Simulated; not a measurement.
# InGa3N4: interstitial O

What does interstitial O do to the electrons of InGa3N4? The defect is relaxed in a supercell and its densities are compared with the perfect crystal's.

Method: DFT PBE, scalar-relativistic, plane waves, PAW.

### Step 1. The system as given

Symmetry: P3m1, No. 156, trigonal system. The conventional cell has a = 3.306 Å, b = 3.306 Å, c = 10.825 Å, α = 90.00°, β = 90.00°, γ = 120.00°. Around In (site symmetry 3m) lie 4 N at 2.10 to 2.20 Å. Ga (site symmetry 3m) has 4 N at 1.94 to 2.01 Å as nearest neighbours. Ga (site symmetry 3m) has 4 N at 1.97 to 2.01 Å as nearest neighbours. N (site symmetry 3m) is surrounded by 1 Ga at 1.94 Å and 3 In at 2.10 Å. Around N (site symmetry 3m) lie 4 Ga at 1.97 to 2.01 Å. Around N (site symmetry 3m) lie 3 Ga at 2.01 Å and 1 In at 2.20 Å.

Structure file:

```xyz
32
Lattice="6.6112 0.0000 0.0000 -3.3056 5.7255 0.0000 0.0000 0.0000 10.8252" Properties=species:S:1:pos:R:3 pbc="T T T"
In    0.0000    0.0000   10.8093
In   -1.6528    2.8627   10.8093
In    3.3056    0.0000   10.8093
In    1.6528    2.8627   10.8093
Ga    1.6528    0.9542    2.8090
Ga    0.0000    3.8170    2.8090
Ga    4.9584    0.9542    2.8090
Ga    3.3056    3.8170    2.8090
Ga    1.6528    0.9542    7.9891
Ga    0.0000    3.8170    7.9891
Ga    4.9584    0.9542    7.9891
Ga    3.3056    3.8170    7.9891
Ga    0.0000    0.0000    5.3934
Ga   -1.6528    2.8627    5.3934
Ga    3.3056    0.0000    5.3934
Ga    1.6528    2.8627    5.3934
N     1.6528    0.9542    0.8656
N     0.0000    3.8170    0.8656
N     4.9584    0.9542    0.8656
N     3.3056    3.8170    0.8656
N     1.6528    0.9542    6.0184
N     0.0000    3.8170    6.0184
N     4.9584    0.9542    6.0184
N     3.3056    3.8170    6.0184
N     0.0000    0.0000    3.4255
N    -1.6528    2.8627    3.4255
N     3.3056    0.0000    3.4255
N     1.6528    2.8627    3.4255
N     0.0000    0.0000    8.6079
N    -1.6528    2.8627    8.6079
N     3.3056    0.0000    8.6079
N     1.6528    2.8627    8.6079
```

The runs take a perfect supercell of 32 atoms; the defect goes to fractional position (0.250, 0.000, 0.917).

### Step 2. The perfect supercell

File input.yaml:

```yaml
crystal:
  lattice:
    - [6.611212, 0.0, 0.0]
    - [-3.305606, 5.725478, 0.0]
    - [0.0, 0.0, 10.825164]
  atoms:
    - { symbol: In, position: [0.0, 0.0, 0.998534] }
    - { symbol: In, position: [0.0, 0.5, 0.998534] }
    - { symbol: In, position: [0.5, 0.0, 0.998534] }
    - { symbol: In, position: [0.5, 0.5, 0.998534] }
    - { symbol: Ga, position: [0.333333, 0.166667, 0.259491] }
    - { symbol: Ga, position: [0.333333, 0.666667, 0.259491] }
    - { symbol: Ga, position: [0.833333, 0.166667, 0.259491] }
    - { symbol: Ga, position: [0.833333, 0.666667, 0.259491] }
    - { symbol: Ga, position: [0.333333, 0.166667, 0.738009] }
    - { symbol: Ga, position: [0.333333, 0.666667, 0.738009] }
    - { symbol: Ga, position: [0.833333, 0.166667, 0.738009] }
    - { symbol: Ga, position: [0.833333, 0.666667, 0.738009] }
    - { symbol: Ga, position: [0.0, 0.0, 0.498224] }
    - { symbol: Ga, position: [0.0, 0.5, 0.498224] }
    - { symbol: Ga, position: [0.5, 0.0, 0.498224] }
    - { symbol: Ga, position: [0.5, 0.5, 0.498224] }
    - { symbol: "N", position: [0.333333, 0.166667, 0.079963] }
    - { symbol: "N", position: [0.333333, 0.666667, 0.079963] }
    - { symbol: "N", position: [0.833333, 0.166667, 0.079963] }
    - { symbol: "N", position: [0.833333, 0.666667, 0.079963] }
    - { symbol: "N", position: [0.333333, 0.166667, 0.555965] }
    - { symbol: "N", position: [0.333333, 0.666667, 0.555965] }
    - { symbol: "N", position: [0.833333, 0.166667, 0.555965] }
    - { symbol: "N", position: [0.833333, 0.666667, 0.555965] }
    - { symbol: "N", position: [0.0, 0.0, 0.316436] }
    - { symbol: "N", position: [0.0, 0.5, 0.316436] }
    - { symbol: "N", position: [0.5, 0.0, 0.316436] }
    - { symbol: "N", position: [0.5, 0.5, 0.316436] }
    - { symbol: "N", position: [0.0, 0.0, 0.795179] }
    - { symbol: "N", position: [0.0, 0.5, 0.795179] }
    - { symbol: "N", position: [0.5, 0.0, 0.795179] }
    - { symbol: "N", position: [0.5, 0.5, 0.795179] }
basis:
  ecutwfc: 420
  fft_grid_basis: typed
kpoints:
  mp_grid: { grid: [3, 3, 1] }
hamiltonian:
  xc: pbe
  pseudopotentials: { kind: paw }
scf:
  occupations: { method: gaussian, width: 0.05 }
output:
  forces: true
  stress: false
  eigenvalues: true
  bader: false
  write_density: true
  volumetric_format: npy
```

On the command line:

```bash
$ dft run input.yaml --threads 4 --pin off --max-ram 10240MiB --backend cpu --events-out ev --progress --plain --runs-dir out
```

The log of the run, shortened:

```text
Warning: the atoms were moved onto the symmetric positions of the space group found under crystal.symmetry.tolerance 1.0e-5 (fractional; no operation is sought that the atoms, as they stand in a round, miss by more than twice it, and no atom is moved by as much as it), and the run uses [...]
Warning: RAYON_NUM_THREADS=4 ignored (pool sized by the plan → 4); use --threads N
[...]
Pseudopotentials: kind: paw
Pseudopotential: In, paw, valence charge 13, recommended cutoff 420 eV (normal), In.paw
Pseudopotential: Ga, paw, valence charge 13, recommended cutoff 420 eV (normal), Ga.paw
Pseudopotential: N, paw, valence charge 5, recommended cutoff 420 eV (normal), N.paw
Functional definition: PBE
[...]
Crystal: 32 atoms, lattice volume = 409.758 Å³
[...]
k-points: 3 of 9 (time reversal used)
[...]
SCF iter   1: F=—  HF=-73939.606411 eV  |F-HF|=—  |Δ(HF+E_count)|=         —  Δρ=2.21e-3  dr2=3.22e-2  ethr=1.77e-3  ⟨swp⟩=6.0  Hψ=1930  notcnv=0  defer=2
[...]
SCF iter   8: F=-73939.604526 eV  HF=-73939.604526 eV  |F-HF|=1.75e-10  |Δ(HF+E_count)|=   2.72e-7  Δρ=3.16e-6  dr2=3.68e-8  ethr=3.47e-11  ⟨swp⟩=9.3  Hψ=2111  notcnv=0
[...]
SCF converged after 8 iterations
Free energy (F): -73939.604526 eV
[...]
E sigma→0 (E₀):  -73939.604526 eV
Fermi energy:    9.785582 eV
[...]
--- Forces (eV/Å), atoms counted from 1 ---
  atom   1  In     0.00000000    -0.00000000    -0.00946997
  atom   2  In     0.00000000    -0.00000000    -0.00946997
  atom   3  In    -0.00000000    -0.00000000    -0.00946997
  atom   4  In     0.00000000    -0.00000000    -0.00946997
  atom   5  Ga    -0.00000000     0.00000000    -0.02274675
  atom   6  Ga    -0.00000000     0.00000000    -0.02274675
  atom   7  Ga     0.00000000     0.00000000    -0.02274675
  atom   8  Ga     0.00000000     0.00000000    -0.02274675
[...]
--- Band table (eV) ---
[...]
```

It took 5.3 s on 4 threads of Arm Neoverse V2, shared host; peak memory 1.2 GiB.

(Continued in part 2 of 4.)
